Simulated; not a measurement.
**C3H4BF: a spread of methods and bases**

Aim: run C3H4BF under a spread of inputs, and see what each costs and gives.

Method: the settings change from run to run; program: unnamed code, Gaussian basis.

**1. The molecule**

An earlier PBE0-D4 in a triple-zeta def2 set relaxation fixed the geometry.

SMILES `BCC#CF`, 9 atoms, charge 0, spin multiplicity 1.

Atoms are counted from 1 here; the program's logs count them from 0.

Bond lengths: B1–C2 1.561 Å, B1–H6 1.197 Å, B1–H7 1.194 Å, C2–C3 1.452 Å, C2–H8 1.101 Å, C2–H9 1.101 Å, C3–C4 1.195 Å, C4–F5 1.277 Å. Angles: C2–B1–H6 117.7°, C2–B1–H7 122.4°, H6–B1–H7 119.8°, B1–C2–C3 118.2°, B1–C2–H8 106.8°, B1–C2–H9 106.7°, C3–C2–H8 110.6°, C3–C2–H9 110.6°, H8–C2–H9 102.8°, C2–C3–C4 178.8°, C3–C4–F5 179.8°.

**2. SPW92/pcseg-2**

Set apart from the defaults: coordinates scaled by 1.12.

File in.yaml:

```yaml
crystal:
  periodic: [false, false, false]
  atoms:
    - {symbol: B, position_ang: [-1.143347, 0.807788, -0.983484]}
    - {symbol: C, position_ang: [-0.585641, -0.449772, 0.094802]}
    - {symbol: C, position_ang: [0.956739, -0.394009, 0.607497]}
    - {symbol: C, position_ang: [2.229678, -0.325256, 1.013783]}
    - {symbol: F, position_ang: [3.589448, -0.256287, 1.451790]}
    - {symbol: H, position_ang: [-2.415800, 0.752037, -1.401541]}
    - {symbol: H, position_ang: [-0.351253, 1.803799, -1.394030]}
    - {symbol: H, position_ang: [-0.819391, -1.525347, -0.461607]}
    - {symbol: H, position_ang: [-1.361314, -0.464812, 1.053639]}
basis:
  gaussian: {orbitals: pcseg-2}
hamiltonian: {xc: {name: SPW92}}
output: {forces: true}
```

The run is started by

```bash
dft run in.yaml --threads 2 --pin off --events-out ev --progress --plain --max-ram 4352MiB
```

Log (excerpt; [...] marks lines left out):

```text
Functional definition: SPW92
  name "SPW92"
  cite "Dirac, Proc. Camb. Phil. Soc. 26, 376 (1930) doi:10.1017/S0305004100016108"
  cite "Slater, Phys. Rev. 81, 385 (1951) doi:10.1103/PhysRev.81.385"
  cite "Perdew & Wang, Phys. Rev. B 45, 13244 (1992) doi:10.1103/PhysRevB.45.13244"
[...]
1021 factors; their error is unknown
[...]
mean field -6510.77333284 eV, -239.2665068212 hartree, gradient 1.2e-5 eV, S^2 0.000000; 0 other end points of the search recorded, 0 dependent functions left out
[...]
reference -6510.77338237 eV, -239.2665086413 hartree; 18, 18 occupied and 188, 188 virtual orbitals, 1021 factors
Total energy: -6510.77338237 eV, -239.2665086413 hartree
Atom 0 at    -1.143347     0.807788    -0.983484 Å, force     0.422065    -0.599576     0.569921 eV/Å
Atom 1 at    -0.585641    -0.449772     0.094802 Å, force     0.303882     0.024091     0.093913 eV/Å
Atom 2 at     0.956739    -0.394009     0.607497 Å, force     5.011085     0.350212     1.541774 eV/Å
Atom 3 at     2.229678    -0.325256     1.013783 Å, force    -4.061131    -0.219393    -1.293711 eV/Å
Atom 4 at     3.589448    -0.256287     1.451790 Å, force    -5.106265    -0.261176    -1.643020 eV/Å
Atom 5 at    -2.415800     0.752037    -1.401541 Å, force     2.124561    -0.016402     0.774690 eV/Å
Atom 6 at    -0.351253     1.803799    -1.394030 Å, force    -1.288718    -1.733686     0.746993 eV/Å
Atom 7 at    -0.819391    -1.525347    -0.461607 Å, force     0.706194     2.385130     1.257378 eV/Å
Atom 8 at    -1.361314    -0.464812     1.053639 Å, force     1.888327     0.070800    -2.047937 eV/Å
Dipole moment:    -0.470253    -0.064539    -0.122918 e Å
```

It took 1.6 s on 2 threads of Arm Neoverse V2, shared host.

Largest force 5.370 eV/Å, dipole 2.36 D.

**3. wPBEh/def2-TZVPD**

Set apart from the defaults: high accuracy.

File in.yaml:

```yaml
crystal:
  periodic: [false, false, false]
  atoms:
    - {symbol: B, position_ang: [-1.020845, 0.721240, -0.878110]}
    - {symbol: C, position_ang: [-0.522894, -0.401582, 0.084644]}
    - {symbol: C, position_ang: [0.854231, -0.351794, 0.542408]}
    - {symbol: C, position_ang: [1.990784, -0.290407, 0.905163]}
    - {symbol: F, position_ang: [3.204864, -0.228828, 1.296241]}
    - {symbol: H, position_ang: [-2.156964, 0.671462, -1.251376]}
    - {symbol: H, position_ang: [-0.313619, 1.610535, -1.244669]}
    - {symbol: H, position_ang: [-0.731599, -1.361917, -0.412149]}
    - {symbol: H, position_ang: [-1.215459, -0.415010, 0.940749]}
basis:
  gaussian: {orbitals: def2-TZVPD}
hamiltonian: {xc: {name: wPBEh}}
accuracy: high
output: {forces: true}
```

Launched as before.

Log (excerpt; [...] marks lines left out):

```text
Functional definition: wPBEh
  name "wPBEh"
  cite "Heyd, Scuseria & Ernzerhof, J. Chem. Phys. 118, 8207 (2003) doi:10.1063/1.1564060"
  cite "Krukau, Vydrov, Izmaylov & Scuseria, J. Chem. Phys. 125, 224106 (2006) doi:10.1063/1.2404663"
  cite "Heyd & Scuseria, J. Chem. Phys. 120, 7274 (2004) doi:10.1063/1.1668634"
  cite "Ernzerhof & Perdew, J. Chem. Phys. 109, 3313 (1998) doi:10.1063/1.476928"
  cite "Perdew, Burke & Ernzerhof, Phys. Rev. Lett. 77, 3865 (1996) doi:10.1103/PhysRevLett.77.3865"
  parent pbe
[...]
3541 factors; integrals over basis functions are off by at most 3.8e-9 eV
163 factors; integrals over basis functions are off by at most 1.5e-9 eV
[...]
mean field -6561.52016347 eV, -241.1314184493 hartree, gradient 2.8e-8 eV, S^2 0.000000; 0 other end points of the search recorded, 0 dependent functions left out
[...]
reference -6561.52016925 eV, -241.1314186617 hartree; 18, 18 occupied and 206, 206 virtual orbitals, 3541 factors
Total energy: -6561.52016925 eV, -241.1314186617 hartree
Atom 0 at    -1.020845     0.721240    -0.878110 Å, force    -0.011219     0.008649    -0.010704 eV/Å
Atom 1 at    -0.522894    -0.401582     0.084644 Å, force     0.003703    -0.003490     0.004271 eV/Å
Atom 2 at     0.854231    -0.351794     0.542408 Å, force     0.029122    -0.000746     0.009294 eV/Å
Atom 3 at     1.990784    -0.290407     0.905163 Å, force    -0.073706    -0.006875    -0.019598 eV/Å
Atom 4 at     3.204864    -0.228828     1.296241 Å, force     0.051620     0.003406     0.015389 eV/Å
Atom 5 at    -2.156964     0.671462    -1.251376 Å, force     0.006152     0.001529     0.001377 eV/Å
Atom 6 at    -0.313619     1.610535    -1.244669 Å, force    -0.005166    -0.004103     0.001181 eV/Å
Atom 7 at    -0.731599    -1.361917    -0.412149 Å, force    -0.001672     0.003678     0.003323 eV/Å
Atom 8 at    -1.215459    -0.415010     0.940749 Å, force     0.001167    -0.002048    -0.004532 eV/Å
Dipole moment:    -0.255338    -0.089567    -0.028622 e Å
```

Run time: 26 s. Hardware: 2 threads of Arm Neoverse V2, shared host; peak memory 1.1 GiB.

Largest force 0.077 eV/Å, dipole 1.31 D.

**4. wB97X-V/aug-cc-pVDZ**

Options: high accuracy, the search for lower states set to full.

Changes to in.yaml since step 3:

```diff
@@ -13,5 +13,5 @@
 basis:
-  gaussian: {orbitals: def2-TZVPD}
-hamiltonian: {xc: {name: wPBEh}}
+  gaussian: {orbitals: aug-cc-pVDZ}
+hamiltonian: {xc: {name: wB97X-V}}
 accuracy: high
-output: {forces: true}
+scf: {lower_state_search: full}
```

Same command.

Log (excerpt; [...] marks lines left out):

```text
Functional definition: wB97X-V
  name "wB97X-V"
  cite "Mardirossian & Head-Gordon, Phys. Chem. Chem. Phys. 16, 9904 (2014) doi:10.1039/C3CP54374A"
  cite "Becke, J. Chem. Phys. 107, 8554 (1997) doi:10.1063/1.475007"
  cite "Vydrov & Van Voorhis, J. Chem. Phys. 133, 244103 (2010) doi:10.1063/1.3521275"
[...]
      + integral(e_c_pw_opposite_spin*poly(b97_u_opposite, cos0, cos1)) + vv10(b, c)
2853 factors; integrals over basis functions are off by at most 3.2e-9 eV
605 factors; integrals over basis functions are off by at most 2.1e-9 eV
[...]
mean field -6564.47651776 eV, -241.2400624658 hartree, gradient 2.5e-8 eV, S^2 0.000000; 0 other end points of the search recorded, 0 dependent functions left out
reference -6564.47651717 eV, -241.2400624440 hartree; 18, 18 occupied and 133, 133 virtual orbitals, 2853 factors
Total energy: -6564.47651717 eV, -241.2400624440 hartree
```

Wall time 52 s (2 threads of Arm Neoverse V2, shared host); peak memory 0.94 GiB.

**5. PBE/cc-pVTZ-DK**

This run has charge -1, multiplicity 2, coordinates scaled by 1.25.

File in.yaml:

```yaml
crystal:
  periodic: [false, false, false]
  atoms:
    - {symbol: B, position_ang: [-1.276057, 0.901550, -1.097638]}
    - {symbol: C, position_ang: [-0.653617, -0.501977, 0.105805]}
    - {symbol: C, position_ang: [1.067789, -0.439742, 0.678010]}
    - {symbol: C, position_ang: [2.488480, -0.363009, 1.131454]}
    - {symbol: F, position_ang: [4.006081, -0.286035, 1.620301]}
    - {symbol: H, position_ang: [-2.696205, 0.839327, -1.564220]}
    - {symbol: H, position_ang: [-0.392024, 2.013169, -1.555837]}
    - {symbol: H, position_ang: [-0.914498, -1.702397, -0.515187]}
    - {symbol: H, position_ang: [-1.519324, -0.518763, 1.175937]}
basis:
  gaussian: {orbitals: cc-pVTZ-DK}
total_charge: -1
magnetization: {spin_polarized: true, initial_magnetization: 1}
hamiltonian: {xc: {name: PBE}}
```

Same command.

Log:

```text
Functional definition: PBE
  name "PBE"
  cite "Perdew, Burke & Ernzerhof, Phys. Rev. Lett. 77, 3865 (1996) doi:10.1103/PhysRevLett.77.3865"
  parent pbe
  parameter kappa = 0.804
  parameter beta = 0.06672455060314922
  exchange = pbe_x(kappa = kappa, mu = beta*pi^2/3)
  correlation = pbe_c(beta = beta)
1094 factors; their error is unknown
mean field evaluation 1: about -6547.0566 eV, gradient 4.4e1 eV
mean field evaluation 2: about -6442.3005 eV, gradient 1.4e2 eV
mean field evaluation 4: about -6545.0350 eV, gradient 4.6e1 eV
mean field evaluation 8: about -6555.7714 eV, gradient 1.1e1 eV
mean field evaluation 16: about -6556.8573 eV, gradient 6.5e-3 eV
mean field evaluation 32: about -6556.5986 eV, gradient 2.1e0 eV
mean field -6556.85727732 eV, -240.9600605441 hartree, gradient 2.6e-5 eV, S^2 0.762344; 6 other end points of the search recorded, 0 dependent functions left out
reference -6556.85731822 eV, -240.9600620472 hartree; 19, 18 occupied and 187, 188 virtual orbitals, 1094 factors
Total energy: -6556.85731822 eV, -240.9600620472 hartree
Relativity: scalar
```

Wall time 13 s (2 threads of Arm Neoverse V2, shared host); peak memory 0.48 GiB.

⟨S²⟩ 0.762.

**6. PBEsol/6-31G**

Set apart from the defaults: charge +1, multiplicity 2, restricted open-shell orbitals, the search for lower states set to off.

File in.yaml:

```yaml
crystal:
  periodic: [false, false, false]
  atoms:
    - {symbol: B, position_ang: [-1.020845, 0.721240, -0.878110]}
    - {symbol: C, position_ang: [-0.522894, -0.401582, 0.084644]}
    - {symbol: C, position_ang: [0.854231, -0.351794, 0.542408]}
    - {symbol: C, position_ang: [1.990784, -0.290407, 0.905163]}
    - {symbol: F, position_ang: [3.204864, -0.228828, 1.296241]}
    - {symbol: H, position_ang: [-2.156964, 0.671462, -1.251376]}
    - {symbol: H, position_ang: [-0.313619, 1.610535, -1.244669]}
    - {symbol: H, position_ang: [-0.731599, -1.361917, -0.412149]}
    - {symbol: H, position_ang: [-1.215459, -0.415010, 0.940749]}
basis:
  gaussian: {orbitals: 6-31G}
total_charge: 1
magnetization: {spin_polarized: false, initial_magnetization: 1}
hamiltonian: {xc: {name: PBEsol}}
scf: {lower_state_search: off}
```

The command is unchanged.

Log (excerpt; [...] marks lines left out):

```text
Functional definition: PBEsol
  name "PBEsol"
  cite "Perdew et al., Phys. Rev. Lett. 100, 136406 (2008) doi:10.1103/PhysRevLett.100.136406"
  cite "Perdew, Burke & Ernzerhof, Phys. Rev. Lett. 77, 3865 (1996) doi:10.1103/PhysRevLett.77.3865"
  parent pbesol
[...]
710 factors; integrals over basis functions are off by at most 2.3e-4 eV
[...]
mean field -6521.30094610 eV, -239.6533894727 hartree, gradient 1.5e-6 eV, S^2 0.750000; 0 other end points of the search recorded, 0 dependent functions left out
reference -6521.30096944 eV, -239.6533903305 hartree; 18, 17 occupied and 35, 36 virtual orbitals, 710 factors
Total energy: -6521.30096944 eV, -239.6533903305 hartree
Checks for a lower state left out: stability, starts, cluster_reference, orbital_swaps, neighbouring_geometries, increment
```

Run time: 1 s. Hardware: 2 threads of Arm Neoverse V2, shared host.

**7. LC-wPBE/aug-cc-pVTZ**

Changes to in.yaml since step 6:

```diff
@@ -13,6 +13,3 @@
 basis:
-  gaussian: {orbitals: 6-31G}
-total_charge: 1
-magnetization: {spin_polarized: false, initial_magnetization: 1}
-hamiltonian: {xc: {name: PBEsol}}
-scf: {lower_state_search: off}
+  gaussian: {orbitals: aug-cc-pVTZ}
+hamiltonian: {xc: {name: LC-wPBE}}
```

Same command.

Log (excerpt; [...] marks lines left out):

```text
Functional definition: LC-wPBE
  name "LC-wPBE"
  cite "Vydrov & Scuseria, J. Chem. Phys. 125, 234109 (2006) doi:10.1063/1.2409292"
  cite "Heyd & Scuseria, J. Chem. Phys. 120, 7274 (2004) doi:10.1063/1.1668634"
  cite "Ernzerhof & Perdew, J. Chem. Phys. 109, 3313 (1998) doi:10.1063/1.476928"
  cite "Perdew, Burke & Ernzerhof, Phys. Rev. Lett. 77, 3865 (1996) doi:10.1103/PhysRevLett.77.3865"
  parent pbe
[...]
1288 factors; their error is unknown
704 factors; integrals over basis functions are off by at most 4.1e-5 eV
[...]
mean field -6563.80265382 eV, -241.2152984225 hartree, gradient 8.7e-5 eV, S^2 0.000000; 0 other end points of the search recorded, 0 dependent functions left out
reference -6563.80265383 eV, -241.2152984229 hartree; 18, 18 occupied and 304, 304 virtual orbitals, 1288 factors
Total energy: -6563.80265383 eV, -241.2152984229 hartree
```

It took 6.5 s on 2 threads of Arm Neoverse V2, shared host; peak memory 0.79 GiB.

**8. RPA/6-31G**

Options: atoms shaken by 0.03 Å, density fitting with cc-pVTZ-jkfit, correlated electrons set to outside_noble_gas, high accuracy.

File in.yaml:

```yaml
crystal:
  periodic: [false, false, false]
  atoms:
    - {symbol: B, position_ang: [-1.027447, 0.699311, -0.913588]}
    - {symbol: C, position_ang: [-0.545823, -0.386482, 0.119426]}
    - {symbol: C, position_ang: [0.838009, -0.348193, 0.549643]}
    - {symbol: C, position_ang: [1.988473, -0.274022, 0.939766]}
    - {symbol: F, position_ang: [3.214486, -0.272895, 1.260621]}
    - {symbol: H, position_ang: [-2.116450, 0.651209, -1.282191]}
    - {symbol: H, position_ang: [-0.267606, 1.601571, -1.263935]}
    - {symbol: H, position_ang: [-0.705120, -1.377769, -0.453509]}
    - {symbol: H, position_ang: [-1.223663, -0.456849, 0.929773]}
basis:
  gaussian: {orbitals: 6-31G, fitting: {mean_field: cc-pVTZ-jkfit}}
hamiltonian: {xc: {name: HF}}
correlation: {method: rpa, electrons: outside_noble_gas}
accuracy: high
```

Same command.

Log:

```text
Functional definition: HF
  name "HF"
  cite "Fock, Z. Phys. 61, 126 (1930) doi:10.1007/BF01340294"
  parent pbe
  exchange = exact_x
  correlation = 0
515 factors; integrals over basis functions are off by at most 4.4e-3 eV
mean field evaluation 1: about -6524.3772 eV, gradient 2.5e1 eV
mean field evaluation 2: about -6525.8662 eV, gradient 1.4e1 eV
mean field evaluation 4: about -6526.3610 eV, gradient 8.4e-1 eV
mean field -6526.36317394 eV, -239.8394229144 hartree, gradient 1.8e-8 eV, S^2 0.000000; 0 other end points of the search recorded, 0 dependent functions left out
5 core orbitals not correlated: weight in the atoms' cores, before any rotation towards them, 1.000 or more for the frozen orbitals, at most 0.000 for the correlated occupied ones
reference -6526.36317394 eV, -239.8394229144 hartree; 13, 13 occupied and 35, 35 virtual orbitals, 515 factors
Total energy: -6539.02734445 eV, -240.3048225966 hartree
```

Wall time 0.2 s (2 threads of Arm Neoverse V2, shared host).

**9. B2PLYP/STO-3G**

This run has density fitting with cc-pVTZ-jkfit, high accuracy, the search for lower states set to full.

File in.yaml:

```yaml
crystal:
  periodic: [false, false, false]
  atoms:
    - {symbol: B, position_ang: [-1.020845, 0.721240, -0.878110]}
    - {symbol: C, position_ang: [-0.522894, -0.401582, 0.084644]}
    - {symbol: C, position_ang: [0.854231, -0.351794, 0.542408]}
    - {symbol: C, position_ang: [1.990784, -0.290407, 0.905163]}
    - {symbol: F, position_ang: [3.204864, -0.228828, 1.296241]}
    - {symbol: H, position_ang: [-2.156964, 0.671462, -1.251376]}
    - {symbol: H, position_ang: [-0.313619, 1.610535, -1.244669]}
    - {symbol: H, position_ang: [-0.731599, -1.361917, -0.412149]}
    - {symbol: H, position_ang: [-1.215459, -0.415010, 0.940749]}
basis:
  gaussian: {orbitals: STO-3G, fitting: {mean_field: cc-pVTZ-jkfit}}
hamiltonian: {xc: {name: B2PLYP}}
accuracy: high
scf: {lower_state_search: full}
output: {forces: true}
```

Same command.

Log (excerpt; [...] marks lines left out):

```text
Functional definition: B2PLYP
  name "B2PLYP"
  cite "Grimme, J. Chem. Phys. 124, 034108 (2006) doi:10.1063/1.2148954"
  cite "Becke, Phys. Rev. A 38, 3098 (1988) doi:10.1103/PhysRevA.38.3098"
  cite "Lee, Yang & Parr, Phys. Rev. B 37, 785 (1988) doi:10.1103/PhysRevB.37.785"
[...]
515 factors; integrals over basis functions are off by at most 8.1e-4 eV
[...]
mean field -6467.84167243 eV, -237.6887974011 hartree, gradient 7.3e-8 eV, S^2 0.000000; 0 other end points of the search recorded, 0 dependent functions left out
5 core orbitals not correlated: weight in the atoms' cores, before any rotation towards them, 1.000 or more for the frozen orbitals, at most 0.000 for the correlated occupied ones
reference -6467.84169214 eV, -237.6887981257 hartree; 13, 13 occupied and 11, 11 virtual orbitals, 515 factors
second order -8.59641063 eV of doubles, -0.00000000 eV of singles
[...]
Total energy: -6470.16272301 eV, -237.7740944369 hartree
Atom 0 at    -1.020845     0.721240    -0.878110 Å, force    -0.429178     0.870940    -0.763709 eV/Å
Atom 1 at    -0.522894    -0.401582     0.084644 Å, force    -1.183128    -0.316101    -0.200161 eV/Å
Atom 2 at     0.854231    -0.351794     0.542408 Å, force    -0.181451     0.008410    -0.071388 eV/Å
Atom 3 at     1.990784    -0.290407     0.905163 Å, force    -1.729919    -0.081008    -0.561166 eV/Å
Atom 4 at     3.204864    -0.228828     1.296241 Å, force     3.460374     0.167381     1.119698 eV/Å
Atom 5 at    -2.156964     0.671462    -1.251376 Å, force     0.672765     0.085529     0.182112 eV/Å
Atom 6 at    -0.313619     1.610535    -1.244669 Å, force    -0.420097    -0.464108     0.173289 eV/Å
Atom 7 at    -0.731599    -1.361917    -0.412149 Å, force    -0.000811    -0.319452    -0.202825 eV/Å
Atom 8 at    -1.215459    -0.415010     0.940749 Å, force    -0.188556     0.048411     0.324149 eV/Å
Dipole moment:    -0.116545    -0.069727     0.007163 e Å
```

It took 3.5 s on 2 threads of Arm Neoverse V2, shared host.

Largest force 3.641 eV/Å, dipole 0.65 D.

**10. BHLYP/pcseg-2**

Options: charge +1, multiplicity 2, D3(BJ) dispersion.

Changes to in.yaml since step 9:

```diff
@@ -13,6 +13,5 @@
 basis:
-  gaussian: {orbitals: STO-3G, fitting: {mean_field: cc-pVTZ-jkfit}}
-hamiltonian: {xc: {name: B2PLYP}}
-accuracy: high
-scf: {lower_state_search: full}
-output: {forces: true}
+  gaussian: {orbitals: pcseg-2}
+total_charge: 1
+magnetization: {spin_polarized: true, initial_magnetization: 1}
+hamiltonian: {xc: {name: BHLYP}, dispersion: d3bj}
```

Same command.

Log:

```text
Functional definition: BHLYP
  name "BHLYP"
  cite "Becke, J. Chem. Phys. 98, 1372 (1993) doi:10.1063/1.464304"
  cite "Becke, Phys. Rev. A 38, 3098 (1988) doi:10.1103/PhysRevA.38.3098"
  cite "Lee, Yang & Parr, Phys. Rev. B 37, 785 (1988) doi:10.1103/PhysRevB.37.785"
  parameter a = 0.5
  exchange = (1 - a)*b88_x + a*exact_x
  correlation = lyp_c
1133 factors; their error is unknown
mean field evaluation 1: about -6543.7252 eV, gradient 4.6e1 eV
mean field evaluation 2: about -6541.0044 eV, gradient 5.1e1 eV
mean field evaluation 4: about -6554.8917 eV, gradient 4.9e0 eV
mean field evaluation 8: about -6555.1497 eV, gradient 2.1e-1 eV
mean field evaluation 16: about -6555.1702 eV, gradient 3.6e-3 eV
mean field evaluation 32: about -6555.1702 eV, gradient 4.8e-5 eV
mean field -6555.17023699 eV, -240.8980629555 hartree, gradient 9.0e-6 eV, S^2 0.753705; 2 other end points of the search recorded, 0 dependent functions left out
reference -6555.17041318 eV, -240.8980694304 hartree; 18, 17 occupied and 188, 189 virtual orbitals, 1133 factors
Total energy: -6555.36688193 eV, -240.9052895236 hartree
```

It took 16 s on 2 threads of Arm Neoverse V2, shared host; peak memory 0.68 GiB.

⟨S²⟩ 0.754.

**11. The runs in one table**

```
              level  charge  multiplicity  geometry  functions  energy (eV)   time
      SPW92/pcseg-2       0             1    scaled        206    -6510.773  1.6 s
   wPBEh/def2-TZVPD       0             1   relaxed        224    -6561.520   26 s
wB97X-V/aug-cc-pVDZ       0             1   relaxed        151    -6564.477   52 s
     PBE/cc-pVTZ-DK      -1             2    scaled        206    -6556.857   13 s
       PBEsol/6-31G       1             2   relaxed         53    -6521.301    1 s
LC-wPBE/aug-cc-pVTZ       0             1   relaxed        322    -6563.803  6.5 s
          RPA/6-31G       0             1    shaken         53    -6539.027  0.2 s
      B2PLYP/STO-3G       0             1   relaxed         29    -6470.163  3.5 s
      BHLYP/pcseg-2       1             2   relaxed        206    -6555.367   16 s
```

**12. Results**

| quantity | value |
| --- | --- |
| runs | 9 |
| quickest | RPA/6-31G, 0.2 s |
| slowest | wB97X-V/aug-cc-pVDZ, 52 s |
| spread of total energies, same state and geometry | 94.3 eV |
| dipole, same state and geometry | 0.65 to 1.31 D |

What this shows: Run time spans a factor of 258, from RPA/6-31G to wB97X-V/aug-cc-pVDZ. The jobs differ in tasks and options as well as level. The totals spread over 94 eV; they can't be compared across methods or bases. At the PBE0-D4/def2-TZVP geometry and in the same state, runs without warnings or point charges leave forces up to 3.64 eV/Å (B2PLYP/STO-3G), against 5.4 eV/Å where the atoms were moved.
